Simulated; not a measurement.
# CoPtO2: other elements on the same sites, part 3 of 3

What happens to the structure of CoPtO2 under Co → Ir? Each swap replaces an element on all its sites; cell and atoms are relaxed again.

DFT PBE, scalar-relativistic, plane waves, PAW. The steps go on from the part before.

**5. Full relaxation (IrPtO2)**

Input file input.yaml:

```yaml
crystal:
  lattice:
    - [1.5492777813, 0.8944759441, 6.0837366814]
    - [-1.5492777813, 0.8944759441, 6.0837366814]
    - [0.0, -1.7889518882, 6.0837366814]
  atoms:
    - { symbol: Ir, position: [0.5, 0.5, 0.5] }
    - { symbol: Pt, position: [0.0, 0.0, 0.0] }
    - { symbol: O, position: [0.8887595522, 0.8887595522, 0.8887595522] }
    - { symbol: O, position: [0.1112404478, 0.1112404478, 0.1112404478] }
basis:
  ecutwfc: 420
kpoints:
  mp_grid: { grid: [18, 18, 18] }
hamiltonian:
  xc: pbe
scf:
  occupations: { method: gaussian, width: 0.1 }
output:
  forces: true
  stress: true
  eigenvalues: true
relax:
  adjacent_minimum: "off"
  f_tol: 0.01
  max_steps: 60
  cell: { stress_tol: 0.1 }
```

The run is started by

```bash
> dft run input.yaml --threads 1 --pin off --max-ram 2560MiB --backend cpu --events-out ev --progress --plain --runs-dir out
```

The log of the run:

```text
Warning: RAYON_NUM_THREADS=1 ignored (pool sized by the plan → 1); use --threads N
basis.fft_grid_basis auto: the FFT boxes are laid along the combinations [[1, 0, -1], [0, 1, -1], [0, 0, 1]] of the cell's own vectors, 3.099, 3.099 and 6.341 Å long. The dense box has 24×24×45 points. Along the cell's own vectors, as sized, it would have 45×45×45, 3.52 times as many. Of the 12 symmetry operations that the crystal satisfies within crystal.symmetry.tolerance (time reversal apart; of a slab, those that keep its plane) the dense box along the cell's own vectors carries 12, and the one as laid loses 8 of those. basis.fft_grid_basis: typed keeps the cell's own vectors: state it where this run's energies or levels are differenced outside the engine with another run's, or held beside a run that keeps those vectors.
Engine: dft, x86_64-unknown-linux-gnu
Pseudopotentials: kind: paw
Pseudopotential: Ir, paw, valence charge 17, recommended cutoff 420 eV (normal), Ir.paw
Pseudopotential: Pt, paw, valence charge 18, recommended cutoff 420 eV (normal), Pt.paw
Pseudopotential: O, paw, valence charge 6, recommended cutoff 420 eV (normal), O.paw
Functional definition: PBE
  parameter kappa = 0.804
  parameter beta = 0.06672455060314922
  exchange = pbe_x(kappa = kappa, mu = beta*pi^2/3)
  correlation = pbe_c(beta = beta)
Crystal: 4 atoms, lattice volume = 50.585 Å³
Basis set: ecut = 420 eV, 981 PW (Γ), FFT grids on a1−a3, a2−a3, a3, exchange–correlation on 48×48×90 points (8 copies of the dense FFT grid, shifted against one another)
Bands: 29, of which v1, the nominal top of the filled ones, is band 24 counted from 1 (23 counted from 0)
Symmetry: 12 space group operations
Space group: R-3m (ITA 166), of the structure as read, at distance tolerance 3.7e-5 Å
k-points: 580 of 5832
Non-local potential: Ir, projectors of the file, l = 0: 3, l = 1: 2, l = 2: 2, l = 3: 1
Non-local potential: Pt, projectors of the file, l = 0: 3, l = 1: 2, l = 2: 2, l = 3: 1
Non-local potential: O, projectors of the file, l = 0: 2, l = 1: 2, l = 2: 1
PAW form: soft (Blöchl's): semilocal exchange-correlation on the pseudo side does not see the compensation charge
PAW one-centre angular grid: Ir, 590 points (default); XC on 64 Gauss nodes
PAW one-centre angular grid: Pt, 590 points (default); XC on 64 Gauss nodes
PAW one-centre angular grid: O, 110 points (default); XC on 64 Gauss nodes
Initial density: superposition of atomic densities (neutral atoms: chi_scale 0, normalization atom), corrected by the library's trained network
Initial wavefunctions: pseudopotential atomic-orbital guess
Functional: x = pbe(κ = 0.804, μ = 0.2195149727645171), c = pbe(β = 0.06672455060314922)
SCF iter   1: F=—  HF=-25589.350180 eV  |F-HF|=—  |Δ(HF+E_count)|=         —  Δρ=8.18e-3  dr2=7.44e-2  ethr=1.77e-3  ⟨swp⟩=5.4  Hψ=65422  notcnv=0
preconditioner: auto → LDOS  [metal: Δε(μ)=0.005 eV  Ē_g=10.465 eV  σ=0.100 eV  W_gap=0.03  n_scr=16 (ndim 8)  ℏωp=29.1 eV  f_vac=0.013  D(μ)=0.72/eV (n_scr^D=2)  β→1.0]
SCF iter   2: F=—  HF=-25589.354558 eV  |F-HF|=—  |Δ(HF+E_count)|=   4.38e-3  Δρ=1.01e-2  dr2=1.08e-1  ethr=1.58e-4  ⟨swp⟩=2.0  Hψ=27713  notcnv=0  defer=606
SCF iter   3: F=—  HF=-25589.341423 eV  |F-HF|=—  |Δ(HF+E_count)|=   1.31e-2  Δρ=2.92e-3  dr2=8.89e-3  ethr=1.58e-4  ⟨swp⟩=2.0  Hψ=23059  notcnv=0  defer=606
SCF iter   4: F=—  HF=-25589.340138 eV  |F-HF|=—  |Δ(HF+E_count)|=   1.28e-3  Δρ=1.02e-3  dr2=5.98e-4  ethr=1.89e-5  ⟨swp⟩=1.0  Hψ=21371  notcnv=0  defer=21
SCF iter   5: F=—  HF=-25589.340027 eV  |F-HF|=—  |Δ(HF+E_count)|=   1.11e-4  Δρ=1.98e-4  dr2=2.29e-5  ethr=1.27e-6  ⟨swp⟩=2.0  Hψ=23126  notcnv=0  defer=19
SCF iter   6: F=—  HF=-25589.339954 eV  |F-HF|=—  |Δ(HF+E_count)|=   7.27e-5  Δρ=3.52e-5  dr2=1.57e-7  ethr=4.87e-8  ⟨swp⟩=2.1  Hψ=23709  notcnv=0  defer=5
SCF iter   7: F=-25589.339955 eV  HF=-25589.339955 eV  |F-HF|=2.80e-10  |Δ(HF+E_count)|=   7.09e-8  Δρ=5.02e-6  dr2=4.77e-9  ethr=2.13e-10  ⟨swp⟩=8.1  Hψ=66139  notcnv=0
SCF 1 converged in 7 iterations: F = -25589.339955 eV  dr2 = 4.77e-9
relax step   1: F+E_penalty+E_count = -25589.33995453 eV  Δ(F+E_penalty+E_count) = +0.000e0 eV  max|allowed force component| = 2.134e-2 eV/Å  Δτ_max = 0.0000 Å  P = +0.300 GPa  Ω = 50.585 Å³  (7 SCF iters, dr2 threshold 1.00e-7 eV, accepted)
Crystal: 4 atoms, lattice volume = 50.787 Å³
Initial density: handed on by an earlier stage of this run
Initial wavefunctions: those handed on with the density
iter 1 solved again at ethr=3.53e-6 eV; its pass at ethr=3.10e-3 eV (dr2=1.66e-3 eV) is discarded
SCF iter   1: F=—  HF=-25589.340762 eV  |F-HF|=—  |Δ(HF+E_count)|=         —  Δρ=1.87e-3  dr2=1.64e-3  ethr=3.53e-6  ⟨swp⟩=2.0  Hψ=75594  notcnv=0
preconditioner: auto → LDOS  [metal: Δε(μ)=0.010 eV  Ē_g=10.438 eV  σ=0.100 eV  W_gap=0.06  n_scr=16 (ndim 8)  ℏωp=29.0 eV  f_vac=0.013  D(μ)=0.64/eV (n_scr^D=2)  β→1.0]
SCF iter   2: F=—  HF=-25589.341073 eV  |F-HF|=—  |Δ(HF+E_count)|=   3.11e-4  Δρ=1.84e-3  dr2=3.10e-3  ethr=3.49e-6  ⟨swp⟩=2.0  Hψ=27588  notcnv=0
SCF iter   3: F=—  HF=-25589.340521 eV  |F-HF|=—  |Δ(HF+E_count)|=   5.53e-4  Δρ=2.45e-4  dr2=1.82e-5  ethr=3.49e-6  ⟨swp⟩=2.4  Hψ=25533  notcnv=0
SCF iter   4: F=—  HF=-25589.340460 eV  |F-HF|=—  |Δ(HF+E_count)|=   6.07e-5  Δρ=2.29e-4  dr2=2.28e-5  ethr=3.87e-8  ⟨swp⟩=2.0  Hψ=25797  notcnv=0
SCF iter   5: F=—  HF=-25589.340455 eV  |F-HF|=—  |Δ(HF+E_count)|=   4.88e-6  Δρ=3.37e-5  dr2=4.61e-7  ethr=3.87e-8  ⟨swp⟩=2.0  Hψ=24838  notcnv=0
SCF iter   6: F=-25589.340455 eV  HF=-25589.340455 eV  |F-HF|=3.75e-9  |Δ(HF+E_count)|=   6.52e-8  Δρ=5.84e-6  dr2=8.19e-9  ethr=8.51e-10  ⟨swp⟩=4.9  Hψ=62607  notcnv=0
SCF 2 converged in 6 iterations: F = -25589.340455 eV  dr2 = 8.19e-9
relax step   2: F+E_penalty+E_count = -25589.34045495 eV  Δ(F+E_penalty+E_count) = -5.004e-4 eV  max|allowed force component| = 1.143e-2 eV/Å  Δτ_max = 0.0056 Å  P = -0.256 GPa  Ω = 50.787 Å³  energy of the carried Pulay correction = -6.763e-4 eV  (6 SCF iters, dr2 threshold 4.00e-7 eV, accepted)
Crystal: 4 atoms, lattice volume = 50.763 Å³
iter 1 solved again at ethr=1.14e-7 eV; its pass at ethr=3.10e-3 eV (dr2=5.36e-5 eV) is discarded
SCF iter   1: F=—  HF=-25589.340707 eV  |F-HF|=—  |Δ(HF+E_count)|=         —  Δρ=4.27e-4  dr2=6.18e-5  ethr=1.14e-7  ⟨swp⟩=2.0  Hψ=72540  notcnv=0
preconditioner: auto → LDOS  [metal: Δε(μ)=0.010 eV  Ē_g=10.444 eV  σ=0.100 eV  W_gap=0.06  n_scr=16 (ndim 8)  ℏωp=29.0 eV  f_vac=0.012  D(μ)=0.64/eV (n_scr^D=2)  β→1.0]
SCF iter   2: F=—  HF=-25589.340659 eV  |F-HF|=—  |Δ(HF+E_count)|=   4.73e-5  Δρ=4.49e-4  dr2=1.44e-4  ethr=1.14e-7  ⟨swp⟩=2.0  Hψ=27573  notcnv=0
SCF iter   3: F=—  HF=-25589.340634 eV  |F-HF|=—  |Δ(HF+E_count)|=   2.54e-5  Δρ=1.50e-4  dr2=1.15e-5  ethr=1.14e-7  ⟨swp⟩=2.0  Hψ=25407  notcnv=0
SCF iter   4: F=—  HF=-25589.340632 eV  |F-HF|=—  |Δ(HF+E_count)|=   2.29e-6  Δρ=4.66e-5  dr2=1.18e-6  ethr=2.44e-8  ⟨swp⟩=2.0  Hψ=24327  notcnv=0
SCF iter   5: F=-25589.340632 eV  HF=-25589.340632 eV  |F-HF|=7.14e-9  |Δ(HF+E_count)|=   2.52e-7  Δρ=6.77e-6  dr2=1.32e-8  ethr=8.51e-10  ⟨swp⟩=5.0  Hψ=64500  notcnv=0
SCF 3 converged in 5 iterations: F = -25589.340632 eV  dr2 = 1.32e-8
relax step   3: F+E_penalty+E_count = -25589.34063152 eV  Δ(F+E_penalty+E_count) = -1.766e-4 eV  max|allowed force component| = 8.334e-3 eV/Å  Δτ_max = 0.0011 Å  P = -0.069 GPa  Ω = 50.763 Å³  energy of the carried Pulay correction = -5.945e-4 eV  (5 SCF iters, dr2 threshold 4.00e-7 eV, accepted)
Initial wavefunctions: pseudopotential atomic-orbital guess (no wavefunctions were taken with the density)
iter 1 solved again at ethr=1.12e-7 eV; its pass at ethr=3.10e-3 eV (dr2=5.25e-5 eV) is discarded
SCF iter   1: F=—  HF=-25589.341322 eV  |F-HF|=—  |Δ(HF+E_count)|=         —  Δρ=1.17e-4  dr2=3.01e-7  ethr=1.12e-7  ⟨swp⟩=3.0  Hψ=104660  notcnv=0
SCF iter   2: F=—  HF=-25589.341303 eV  |F-HF|=—  |Δ(HF+E_count)|=   1.92e-5  Δρ=1.53e-5  dr2=8.55e-8  ethr=6.41e-10  ⟨swp⟩=2.0  Hψ=29284  notcnv=0
SCF iter   3: F=—  HF=-25589.341303 eV  |F-HF|=—  |Δ(HF+E_count)|=   4.90e-9  Δρ=1.64e-5  dr2=1.29e-7  ethr=1.82e-10  ⟨swp⟩=2.0  Hψ=25800  notcnv=0
SCF iter   4: F=—  HF=-25589.341303 eV  |F-HF|=—  |Δ(HF+E_count)|=   2.09e-8  Δρ=3.80e-6  dr2=7.10e-9  ethr=1.82e-10  ⟨swp⟩=2.0  Hψ=23612  notcnv=0
SCF iter   5: F=—  HF=-25589.341303 eV  |F-HF|=—  |Δ(HF+E_count)|=  8.99e-10  Δρ=9.63e-7  dr2=3.17e-10  ethr=1.51e-11  ⟨swp⟩=2.4  Hψ=25840  notcnv=0
SCF iter   6: F=-25589.341303 eV  HF=-25589.341303 eV  |F-HF|=1.09e-11  |Δ(HF+E_count)|=  1.13e-10  Δρ=1.58e-7  dr2=9.23e-12  ethr=1.00e-12  ⟨swp⟩=4.0  Hψ=54887  notcnv=0
SCF 4 converged in 6 iterations: F = -25589.341303 eV  dr2 = 9.23e-12
relax step   4: F+E_penalty+E_count = -25589.34130292 eV  Δ(F+E_penalty+E_count) = -6.714e-4 eV  max|allowed force component| = 8.098e-3 eV/Å  Δτ_max = 0.0000 Å  P = -0.048 GPa  Ω = 50.763 Å³  stress off target by 8.50e-2 GPa  SCF on the basis re-selected at this cell (its energy is not comparable with the rows above)  (6 SCF iters)
basis re-selected at this cell: Δ(F+E_penalty+E_count) = -6.714e-4 eV, ΔP = +0.021 GPa vs the last step (what re-selecting the basis moved, of the pressure what is left beyond the Pulay correction that the steps carried, after the strain that the cell walked since its last selection, with what the two solves' SCF thresholds leave and, on support functions, any second-order correction that the steps lacked; it is no measure of the basis error at this ecutwfc). This SCF's stress stands 8.50e-2 GPa from its target on what of the cell is left free (relax.cell.stress_tol is 1.00e-1 GPa) and its largest allowed force component is 8.10e-3 eV/Å (relax.f_tol is 1.00e-2 eV/Å): within both
SCF converged after 6 iterations
Free energy (F): -25589.341303 eV
Harris-Foulkes:  -25589.341303 eV  (|F-HF|=1.09e-11)
Internal energy: -25589.338126 eV  (E = F + TS)
E sigma→0 (E₀):  -25589.339714 eV
Entropy (-TS):   -0.003177 eV (-0.794 meV/atom)
Fermi energy:    15.693684 eV
--- Per-component energies (eV) ---
  E_band       = -437.596477
  E_kinetic    = 1609.602331
  E_local      = -4082.025298  (includes V_loc(G=0)·N_el)
  E_nonlocal   = 371.853198
  E_hartree    = 1520.464016
  E_xc         = -673.098414
  E_vxc        = -785.614707  (∫ρ·V_xc dr)
  E_paw        = -18994.221674  (= ΣΔE_a)
  E_vpaw       = -592.345296  (= ΣTr[D̂ρ^β])
  E_aug_tail   = 0.005198  (compensation charges beyond the density's cutoff)
  E_ewald      = -5341.917483
  E_smearing   = -0.003177  (= −TS)
  E_closure    = -0.000000  (closes the sum)
  Σ components = -25589.341303   (vs F -25589.341303, Δ=0.00e0)
--- Forces (eV/Å), atoms counted from 1 ---
  atom   1  Ir     0.00000000     0.00000000    -0.00000000
  atom   2  Pt    -0.00000000     0.00000000     0.00000000
  atom   3  O     -0.00000000    -0.00000000    -0.00809829
  atom   4  O      0.00000000     0.00000000     0.00809829
  max |Σ_I F_I| component: 1.38e-30 eV/Å
--- Stress (GPa, compression-positive) ---
       -0.028777       0.000000       0.000000
        0.000000      -0.028777      -0.000000
        0.000000      -0.000000      -0.084980
  P = ⅓ Tr σ = -0.0475 GPa (-0.475 kbar)
--- Band table (eV; the first three rows and the last of 580) ---
  k-point 0: bands = ["-82.1897", "-76.5158", "-36.8579", "-36.1476", "-36.1476", "-33.4718", "-33.4718", "-33.3136", "-5.6706", "-3.9114", "6.1740", "7.7997", "7.7997", "10.4263", "10.7446", "11.5856", "11.5856", "13.4060", "13.4060", "13.7930", "13.7930", "14.3768", "14.3768", "14.7374", "17.5101", "19.1498", "19.1498", "20.5931", "22.5036"]
  k-point 1: bands = ["-82.1896", "-76.5156", "-36.8576", "-36.1504", "-36.1484", "-33.4772", "-33.4730", "-33.3128", "-5.6372", "-3.9281", "6.2164", "7.7810", "7.8324", "10.4481", "10.7942", "11.4520", "11.4902", "13.4090", "13.4749", "13.7945", "13.8309", "14.3460", "14.4228", "14.7474", "17.5979", "19.0244", "19.1233", "20.8088", "22.5323"]
  k-point 2: bands = ["-82.1893", "-76.5150", "-36.8567", "-36.1585", "-36.1504", "-33.4927", "-33.4766", "-33.3103", "-5.5405", "-3.9761", "6.3396", "7.7388", "7.9262", "10.3849", "10.9030", "11.2588", "11.2789", "13.3816", "13.6454", "13.7648", "13.9105", "14.2897", "14.5721", "14.7846", "17.8228", "18.7821", "19.0496", "21.3131", "22.6289"]
  k-point 579: bands = ["-82.1897", "-76.5158", "-36.8577", "-36.1476", "-36.1476", "-33.4718", "-33.4718", "-33.3139", "-5.4782", "-4.2041", "7.4393", "7.8891", "7.8891", "8.7567", "10.5279", "11.1089", "11.1089", "13.5328", "13.5328", "13.7999", "13.7999", "14.9563", "14.9563", "15.2174", "18.7388", "18.7388", "18.8945", "19.4039", "23.0800"]
--- Relaxed structure (3 steps of the walk, 3 accepted, 1 SCFs on fresh bases) ---
  F+E_penalty+E_count = -25589.34130292 eV   max|allowed force component| = 8.098e-3 eV/Å   (the final SCF, on the basis selected at the relaxed cell)
  cell:  # Å, volume = 50.7628 Å³
    - [1.5552855455000398, 0.8979445283611822, 6.058070760622466]
    - [-1.5552855455000398, 0.8979445283611822, 6.058070760622466]
    - [4.441110060210806e-34, -1.7958890567223644, 6.058070760622466]
  atoms:
    - { symbol: Ir, position: [0.5, 0.5, 0.5] }
    - { symbol: Pt, position: [-5.9404399481449504e-21, -5.940439948145015e-21, -5.9404399481449474e-21] }
    - { symbol: O, position: [0.8883900520454875, 0.8883900520454875, 0.8883900520454875] }
    - { symbol: O, position: [0.11160994795451236, 0.11160994795451236, 0.11160994795451236] }
```

It took 1.8 min on 1 thread of Intel Xeon 6975P-C (Granite Rapids), shared host; peak memory 0.9 GiB.

Relaxation path:

| step | E - E(step 1) (eV/cell) | largest force component (eV/Å) | pressure (GPa) | volume (Å³) |
| --- | --- | --- | --- | --- |
| 1 | 0.0000 | 0.0213 | 0.30 | 50.58 |
| 2 | -0.0005 | 0.0114 | -0.26 | 50.79 |
| 3 | -0.0007 | 0.0083 | -0.07 | 50.76 |
| 4 | -0.0013 | 0.0081 | -0.05 | 50.76 |

Step 1 is the start. Step 4 repeats the geometry before it on a plane-wave basis chosen anew for that cell, so its energy need not be comparable with the rows above.

Lengths and angles in the start's conventional setting:

|  | before | after | change |
| --- | --- | --- | --- |
| a (Å) | 3.099 | 3.111 | +0.4 % |
| b (Å) | 3.099 | 3.111 | +0.4 % |
| c (Å) | 18.251 | 18.174 | -0.4 % |
| volume (Å³/atom) | 12.65 | 12.69 | +0.4 % |
| shortest distance (Å) | 2.030 | 2.028 | -0.1 % |
| space group (0.01 Å) | R-3m | R-3m | same |

The run keeps the 12 symmetry operations of the start, so it could not have lowered the symmetry.

**6. The crystals compared**

| swap | formula | volume (Å³/atom) | a (Å) | b (Å) | c (Å) | gap (eV) | space group | ΔH_f (eV/atom) |
| --- | --- | --- | --- | --- | --- | --- | --- | --- |
| none | CoPtO2 | 10.52 | 6.185 | 6.185 | 6.185 | metal | R-3m (166) | -0.834 |
| Co → Ir | IrPtO2 | 12.69 | 6.319 | 6.319 | 6.319 | metal | R-3m (166) | -0.268 |

Lengths are those of the computed cell. ΔH_f is taken against the elements in their standard states, computed with the same functional; temperature and zero-point motion are left out.

**7. Outcome**

What follows sums up all 3 parts.

| quantity | value |
| --- | --- |
| Co → Ir (IrPtO2) | 12.69 Å³/atom, gap none (metal), ΔH_f -0.27 eV/atom |

In words: The volume per atom moves by +20.7 % with Co → Ir. Both are metals at this level. CoPtO2 has the lowest formation energy in this structure (-0.83 eV/atom). A negative value alone does not show stability: other structures and competing compounds were not computed. Some runs ended without the moments they were started with. The runs treat Ir, Pt without spin-orbit coupling. A spin-polarised run here lost its starting moments, which speaks against magnetism, though one start doesn't rule it out.
